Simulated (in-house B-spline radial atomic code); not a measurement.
**Pa¹⁵⁺: excited configurations**

Wanted: excitation energies of Pa¹⁵⁺ as differences of total energies (ΔSCF).

Method: Dirac-Hartree-Fock, average of configuration, Fermi nucleus, basis-set limit. Code: in-house B-spline radial atomic code version 1.

## Step 1: The atom as given

| Item | Value |
| --- | --- |
| element | protactinium (Z = 91) |
| charge | +15 |
| electrons | 76 |
| configuration | [Xe] 4f14 5d8 |
| Hamiltonian | Dirac-Coulomb |
| nucleus | Fermi, rms radius 5.700 fm |

Outer shells as boxes (Hund's rule):

[Xe] 4f14 5d8
```
[Xe] core
4f [↑↓][↑↓][↑↓][↑↓][↑↓][↑↓][↑↓]
5d [↑↓][↑↓][↑↓][↑ ][↑ ]
```

The boxes draw the filling by Hund's rule, which heavy ions in jj coupling don't follow; these runs average over all states of the configuration.

Settings of the run:

```ini
Z = 91
electrons = 76.0
configuration = [Xe] 4f14 5d8
hamiltonian = dirac
method = hf
spin_polarised = False
nucleus = fermi
rms_radius = 5.699522479557397
mass_number = 231
atomic_mass = 231.0358825
speed_of_light = 137.035999084
```

The reference is known from an earlier run: -27209.244766 hartree in all. Up to eight levels, counted from the top:

```tsv
orbital	occupation	energy (eV)	<r> (bohr)
4d5/2	6	-991.60	0.3668
4f5/2	6	-647.76	0.3569
4f7/2	8	-637.23	0.3621
5s1/2	2	-574.39	0.6774
5p1/2	2	-507.83	0.7014
5p3/2	4	-453.54	0.7669
5d3/2	3.2	-352.63	0.8350
5d5/2	4.8	-343.96	0.8566
```

## Step 2: Run with [Xe] 4f14 5d7 7d1

Changes to the settings of step 1:

```diff
@@ -2,3 +2,3 @@
 electrons = 76.0
-configuration = [Xe] 4f14 5d8
+configuration = [Xe] 4f14 5d7 7d1
 hamiltonian = dirac
```

From the run's result record (rounded, not every field):

```text
{
  "status": "converged",
  "scf [iteration, energy, orbital gradient]": [
    [1, -27172.5570531, 1.87],
    [2, -27196.3808933, 0.732],
    [3, -27200.6605062, 0.174],
    [4, -27200.9407705, 0.0476],
    [5, -27200.960721, 0.0214],
    [6, -27200.9647593, 0.00323],
    [7, -27200.9648311, 0.000109],
    [8, -27200.9648311, 7.8e-06],
    [9, -27200.9648311, 3.77e-07]
  ],
  "energy [hartree]": {"total": -27200.9648311, "kinetic": 33070.2302857, "nuclear": -69200.6213784, "coulomb": 9374.8607725, "exact_exchange": -445.434510962},
  "breit [hartree]": {"gaunt": 40.32866, "retardation": -4.254025, "frequency_dependence": -0.9509629},
  "qed [hartree]": {"self_energy": 32.3087, "uehling": -7.925836, "wichmann_kroll": 0.4165995},
  "recoil [hartree]": 0.03702283,
  "total_with_corrections [hartree]": -27141.0046649,
  "orbitals [hartree, bohr; first row names the columns]": [
    ["name", "occ", "eps", "<r>"],
    ["1s1/2", 2.0, -4178.3519, 0.013879],
    ["2s1/2", 2.0, -792.50252, 0.057475],
    ["2p1/2", 2.0, -763.2829, 0.04667],
    ["2p3/2", 4.0, -629.88446, 0.05672],
    ["3s1/2", 2.0, -210.07358, 0.14943],
    ["3p1/2", 2.0, -196.84019, 0.14061],
    ["3p3/2", 4.0, -165.85842, 0.15863],
    ["3d3/2", 4.0, -144.9372, 0.13711],
    ["3d5/2", 6.0, -138.66342, 0.14245],
    ["4s1/2", 2.0, -62.357296, 0.32517],
    ["4p1/2", 2.0, -56.372769, 0.32389],
    ["4p3/2", 4.0, -48.21723, 0.35835],
    ["4d3/2", 4.0, -38.61674, 0.35605],
    ["4d5/2", 6.0, -37.098458, 0.36664],
    ["5s1/2", 2.0, -21.67263, 0.67455],
    ["5p1/2", 2.0, -19.202584, 0.69771],
    ["5p3/2", 4.0, -17.179422, 0.76208],
    ["4f5/2", 6.0, -24.467088, 0.35638],
    ["4f7/2", 8.0, -24.079454, 0.36159],
    ["5d3/2", 2.8, -13.479522, 0.82669],
    ["5d5/2", 4.2, -13.154123, 0.84754],
    ["7d3/2", 0.4, -4.4848232, 2.5389],
    ["7d5/2", 0.6, -4.4309235, 2.5715]
  ],
  "sum_r [bohr^k]": {"-1": 760.578, "1": 28.69289, "2": 22.6805},
  "energy_minus_base [hartree]": 8.27993537,
  "energy_minus_base_with_corrections [hartree]": 8.27663842
}
```

Wall time 1.4 s (1 thread, shared host).

energy_minus_base is the energy less that of the reference run.

## Step 3: Configuration [Xe] 4f14 5d7 6g1

Changes to the settings of step 2:

```diff
@@ -2,3 +2,3 @@
 electrons = 76.0
-configuration = [Xe] 4f14 5d7 7d1
+configuration = [Xe] 4f14 5d7 6g1
 hamiltonian = dirac
```

Result record:

```text
{
  "status": "converged",
  "scf [iteration, energy, orbital gradient]": [
    [1, -27171.7657239, 1.87],
    [2, -27195.7606726, 0.729],
    [3, -27200.04822, 0.173],
    [4, -27200.3319117, 0.0483],
    [5, -27200.3523923, 0.0214],
    [6, -27200.3564819, 0.00319],
    [7, -27200.3565502, 0.000107],
    [8, -27200.3565503, 7.43e-06],
    [9, -27200.3565503, 3.43e-07]
  ],
  "energy [hartree]": {"total": -27200.3565503, "kinetic": 33069.5591323, "nuclear": -69202.039349, "coulomb": 9377.55307403, "exact_exchange": -445.429407637},
  "breit [hartree]": {"gaunt": 40.32615, "retardation": -4.253616, "frequency_dependence": -0.9509584},
  "qed [hartree]": {"self_energy": 32.30874, "uehling": -7.925858, "wichmann_kroll": 0.4166007},
  "recoil [hartree]": 0.03702221,
  "total_with_corrections [hartree]": -27140.3984696,
  "orbitals [hartree, bohr; first row names the columns]": [
    ["name", "occ", "eps", "<r>"],
    ["1s1/2", 2.0, -4178.3368, 0.013879],
    ["2s1/2", 2.0, -792.48443, 0.057475],
    ["2p1/2", 2.0, -763.26572, 0.04667],
    ["2p3/2", 4.0, -629.86626, 0.05672],
    ["3s1/2", 2.0, -210.04528, 0.14943],
    ["3p1/2", 2.0, -196.81275, 0.14061],
    ["3p3/2", 4.0, -165.82927, 0.15863],
    ["3d3/2", 4.0, -144.90999, 0.1371],
    ["3d5/2", 6.0, -138.63567, 0.14245],
    ["4s1/2", 2.0, -62.316274, 0.32514],
    ["4p1/2", 2.0, -56.331823, 0.32387],
    ["4p3/2", 4.0, -48.174771, 0.35832],
    ["4d3/2", 4.0, -38.574331, 0.35602],
    ["4d5/2", 6.0, -37.055582, 0.36661],
    ["5s1/2", 2.0, -21.623442, 0.67471],
    ["5p1/2", 2.0, -19.154092, 0.69795],
    ["5p3/2", 4.0, -17.132802, 0.76243],
    ["4f5/2", 6.0, -24.42628, 0.35632],
    ["4f7/2", 8.0, -24.038433, 0.36153],
    ["5d3/2", 2.8, -13.435539, 0.82741],
    ["5d5/2", 4.2, -13.110736, 0.84833],
    ["6g7/2", 0.44444, -3.8447698, 2.4153],
    ["6g9/2", 0.55556, -3.8447323, 2.4168]
  ],
  "sum_r [bohr^k]": {"-1": 760.5936, "1": 28.55676, "2": 22.13606},
  "energy_minus_base [hartree]": 8.88821618,
  "energy_minus_base_with_corrections [hartree]": 8.88283374
}
```

Run time: 1.6 s. Hardware: 1 thread, shared host.

## Step 4: [Xe] 4f13 5d8 6f1

Changes to the settings of step 3:

```diff
@@ -2,3 +2,3 @@
 electrons = 76.0
-configuration = [Xe] 4f14 5d7 6g1
+configuration = [Xe] 4f13 5d8 6f1
 hamiltonian = dirac
```

Result record:

```text
{
  "status": "converged",
  "scf [iteration, energy, orbital gradient]": [
    [1, -27158.4713408, 1.96],
    [2, -27185.9153292, 0.787],
    [3, -27190.9058695, 0.191],
    [4, -27191.2470748, 0.0536],
    [5, -27191.2715081, 0.0241],
    [6, -27191.2765532, 0.00301],
    [7, -27191.2766066, 0.000104],
    [8, -27191.2766067, 6.96e-06],
    [9, -27191.2766067, 2.78e-07]
  ],
  "energy [hartree]": {"total": -27191.2766067, "kinetic": 33062.7459657, "nuclear": -69143.3373798, "coulomb": 9332.4290253, "exact_exchange": -443.114217869},
  "breit [hartree]": {"gaunt": 40.34046, "retardation": -4.256791, "frequency_dependence": -0.9515551},
  "qed [hartree]": {"self_energy": 32.31322, "uehling": -7.926518, "wichmann_kroll": 0.4166356},
  "recoil [hartree]": 0.03704269,
  "total_with_corrections [hartree]": -27131.3041096,
  "orbitals [hartree, bohr; first row names the columns]": [
    ["name", "occ", "eps", "<r>"],
    ["1s1/2", 2.0, -4178.9985, 0.013879],
    ["2s1/2", 2.0, -793.21905, 0.057478],
    ["2p1/2", 2.0, -763.98232, 0.046673],
    ["2p3/2", 4.0, -630.60138, 0.056724],
    ["3s1/2", 2.0, -210.88104, 0.14942],
    ["3p1/2", 2.0, -197.64064, 0.14061],
    ["3p3/2", 4.0, -166.65841, 0.15861],
    ["3d3/2", 4.0, -145.72736, 0.13708],
    ["3d5/2", 6.0, -139.4561, 0.14242],
    ["4s1/2", 2.0, -62.967104, 0.32436],
    ["4p1/2", 2.0, -56.975768, 0.32296],
    ["4p3/2", 4.0, -48.759335, 0.35708],
    ["4d3/2", 4.0, -39.145522, 0.35433],
    ["4d5/2", 6.0, -37.61114, 0.36476],
    ["5s1/2", 2.0, -21.857802, 0.67001],
    ["5p1/2", 2.0, -19.382837, 0.69244],
    ["5p3/2", 4.0, -17.317863, 0.75601],
    ["4f5/2", 5.5714, -25.058856, 0.35294],
    ["4f7/2", 7.4286, -24.664945, 0.35799],
    ["5d3/2", 3.2, -13.54781, 0.81837],
    ["5d5/2", 4.8, -13.211984, 0.83915],
    ["6f5/2", 0.42857, -5.3134029, 1.923],
    ["6f7/2", 0.57143, -5.2886614, 1.9339]
  ],
  "sum_r [bohr^k]": {"-1": 759.9485, "1": 28.3598, "2": 19.95288},
  "energy_minus_base [hartree]": 17.9681598,
  "energy_minus_base_with_corrections [hartree]": 17.9771938
}
```

It took 1.4 s on 1 thread, shared host.

## Step 5: [Kr] 4d9 4f14 5s2 5p6 5d8 6d1

Changes to the settings of step 4:

```diff
@@ -2,3 +2,3 @@
 electrons = 76.0
-configuration = [Xe] 4f13 5d8 6f1
+configuration = [Kr] 4d9 4f14 5s2 5p6 5d8 6d1
 hamiltonian = dirac
```

Result record:

```text
{
  "status": "converged",
  "scf [iteration, energy, orbital gradient]": [
    [1, -27146.0742133, 1.96],
    [2, -27173.4943013, 0.812],
    [3, -27178.9902794, 0.185],
    [4, -27179.3689408, 0.0568],
    [5, -27179.3965779, 0.0238],
    [6, -27179.4021271, 0.0038],
    [7, -27179.402187, 0.000133],
    [8, -27179.4021871, 6.1e-06],
    [9, -27179.4021871, 4.37e-07]
  ],
  "energy [hartree]": {"total": -27179.4021871, "kinetic": 33049.3308583, "nuclear": -69122.954514, "coulomb": 9336.34183756, "exact_exchange": -442.120368965},
  "breit [hartree]": {"gaunt": 40.29386, "retardation": -4.249404, "frequency_dependence": -0.9513507},
  "qed [hartree]": {"self_energy": 32.31294, "uehling": -7.926861, "wichmann_kroll": 0.4166533},
  "recoil [hartree]": 0.03704646,
  "total_with_corrections [hartree]": -27119.4692983,
  "orbitals [hartree, bohr; first row names the columns]": [
    ["name", "occ", "eps", "<r>"],
    ["1s1/2", 2.0, -4179.2287, 0.013879],
    ["2s1/2", 2.0, -793.36095, 0.057472],
    ["2p1/2", 2.0, -764.15, 0.046668],
    ["2p3/2", 4.0, -630.74046, 0.056715],
    ["3s1/2", 2.0, -210.79465, 0.14939],
    ["3p1/2", 2.0, -197.57141, 0.14057],
    ["3p3/2", 4.0, -166.56981, 0.15857],
    ["3d3/2", 4.0, -145.6667, 0.13719],
    ["3d5/2", 6.0, -139.38692, 0.14254],
    ["4s1/2", 2.0, -62.815196, 0.32441],
    ["4p1/2", 2.0, -56.803847, 0.32302],
    ["4p3/2", 4.0, -48.596259, 0.35721],
    ["4d3/2", 3.6, -39.0868, 0.35286],
    ["4d5/2", 5.4, -37.556084, 0.36317],
    ["4f5/2", 6.0, -24.90217, 0.35334],
    ["4f7/2", 8.0, -24.50941, 0.35838],
    ["5s1/2", 2.0, -21.775715, 0.67008],
    ["5p1/2", 2.0, -19.301479, 0.69249],
    ["5p3/2", 4.0, -17.236308, 0.75612],
    ["5d3/2", 3.2, -13.46538, 0.82024],
    ["5d5/2", 4.8, -13.12983, 0.84122],
    ["6d3/2", 0.4, -6.9649323, 1.6019],
    ["6d5/2", 0.6, -6.8584111, 1.6289]
  ],
  "sum_r [bohr^k]": {"-1": 759.7246, "1": 28.05366, "2": 18.68793},
  "energy_minus_base [hartree]": 29.8425794,
  "energy_minus_base_with_corrections [hartree]": 29.812005
}
```

Wall time 1.4 s (1 thread, shared host).

## Step 6: [Xe] 4f13 5d8 7d1

Changes to the settings of step 5:

```diff
@@ -2,3 +2,3 @@
 electrons = 76.0
-configuration = [Kr] 4d9 4f14 5s2 5p6 5d8 6d1
+configuration = [Xe] 4f13 5d8 7d1
 hamiltonian = dirac
```

Result record:

```text
{
  "status": "converged",
  "scf [iteration, energy, orbital gradient]": [
    [1, -27157.5502882, 1.96],
    [2, -27185.0805525, 0.794],
    [3, -27190.0730772, 0.194],
    [4, -27190.4238898, 0.055],
    [5, -27190.4494255, 0.0244],
    [6, -27190.4546779, 0.00294],
    [7, -27190.454728, 0.000116],
    [8, -27190.4547281, 6.18e-06],
    [9, -27190.4547281, 3.97e-07]
  ],
  "energy [hartree]": {"total": -27190.4547281, "kinetic": 33062.0590498, "nuclear": -69131.8516127, "coulomb": 9322.40535884, "exact_exchange": -443.067523972},
  "breit [hartree]": {"gaunt": 40.3425, "retardation": -4.257095, "frequency_dependence": -0.9515873},
  "qed [hartree]": {"self_energy": 32.31343, "uehling": -7.926537, "wichmann_kroll": 0.4166366},
  "recoil [hartree]": 0.03704192,
  "total_with_corrections [hartree]": -27130.4803445,
  "orbitals [hartree, bohr; first row names the columns]": [
    ["name", "occ", "eps", "<r>"],
    ["1s1/2", 2.0, -4179.1253, 0.013879],
    ["2s1/2", 2.0, -793.3513, 0.057478],
    ["2p1/2", 2.0, -764.11311, 0.046674],
    ["2p3/2", 4.0, -630.7337, 0.056725],
    ["3s1/2", 2.0, -211.02205, 0.14942],
    ["3p1/2", 2.0, -197.78104, 0.14061],
    ["3p3/2", 4.0, -166.79915, 0.15861],
    ["3d3/2", 4.0, -145.86718, 0.13708],
    ["3d5/2", 6.0, -139.59621, 0.14242],
    ["4s1/2", 2.0, -63.104209, 0.32435],
    ["4p1/2", 2.0, -57.112903, 0.32294],
    ["4p3/2", 4.0, -48.8952, 0.35706],
    ["4d3/2", 4.0, -39.281803, 0.35429],
    ["4d5/2", 6.0, -37.747137, 0.36472],
    ["5s1/2", 2.0, -21.984093, 0.66971],
    ["5p1/2", 2.0, -19.507716, 0.69207],
    ["5p3/2", 4.0, -17.439668, 0.75555],
    ["4f5/2", 5.5714, -25.194043, 0.3529],
    ["4f7/2", 7.4286, -24.799971, 0.35794],
    ["5d3/2", 3.2, -13.666305, 0.81764],
    ["5d5/2", 4.8, -13.329762, 0.83836],
    ["7d3/2", 0.4, -4.5089798, 2.5254],
    ["7d5/2", 0.6, -4.4546663, 2.5578]
  ],
  "sum_r [bohr^k]": {"-1": 759.8223, "1": 28.96488, "2": 22.96632},
  "energy_minus_base [hartree]": 18.7900384,
  "energy_minus_base_with_corrections [hartree]": 18.8009588
}
```

It took 1.4 s on 1 thread, shared host.

## Step 7: All configurations in order

| net move | configuration | energy above the reference (eV) | with Breit, QED, recoil (eV) | largest <r> (bohr) |
| --- | --- | --- | --- | --- |
| 5d → 7d | [Xe] 4f14 5d7 7d1 | 225.31 | 225.22 | 2.57 |
| 5d → 6g | [Xe] 4f14 5d7 6g1 | 241.86 | 241.71 | 2.42 |
| 4f → 6f | [Xe] 4f13 5d8 6f1 | 488.94 | 489.18 | 1.93 |
| 4f → 7d | [Xe] 4f13 5d8 7d1 | 511.30 | 511.60 | 2.56 |
| 4d → 6d | [Kr] 4d9 4f14 5s2 5p6 5d8 6d1 | 812.06 | 811.23 | 1.63 |

Quantum defects of the promoted electron, δ = n − ζ/√(−2ε) with ζ = 16 and ε its orbital energy in hartree:

| promotion | δ |
| --- | --- |
| 5d → 7d | 1.638 |
| 5d → 6g | 0.230 |
| 4f → 6f | 1.085 |
| 4f → 7d | 1.653 |
| 4d → 6d | 1.693 |

The lowest of them is 5d → 7d at 225.31 eV and the highest 4d → 6d at 812.06 eV. 3 of them lie more than 2 % above the ionisation threshold that Koopmans' theorem gives (343.96 eV), where such states can decay by emitting an electron. Two partly filled shells share a symmetry and can mix in the average, which may lower the energy, for: 5d → 7d; 4f → 6f; 4f → 7d; 4d → 6d. These are averages over configurations, without correlation, not spectroscopic levels.
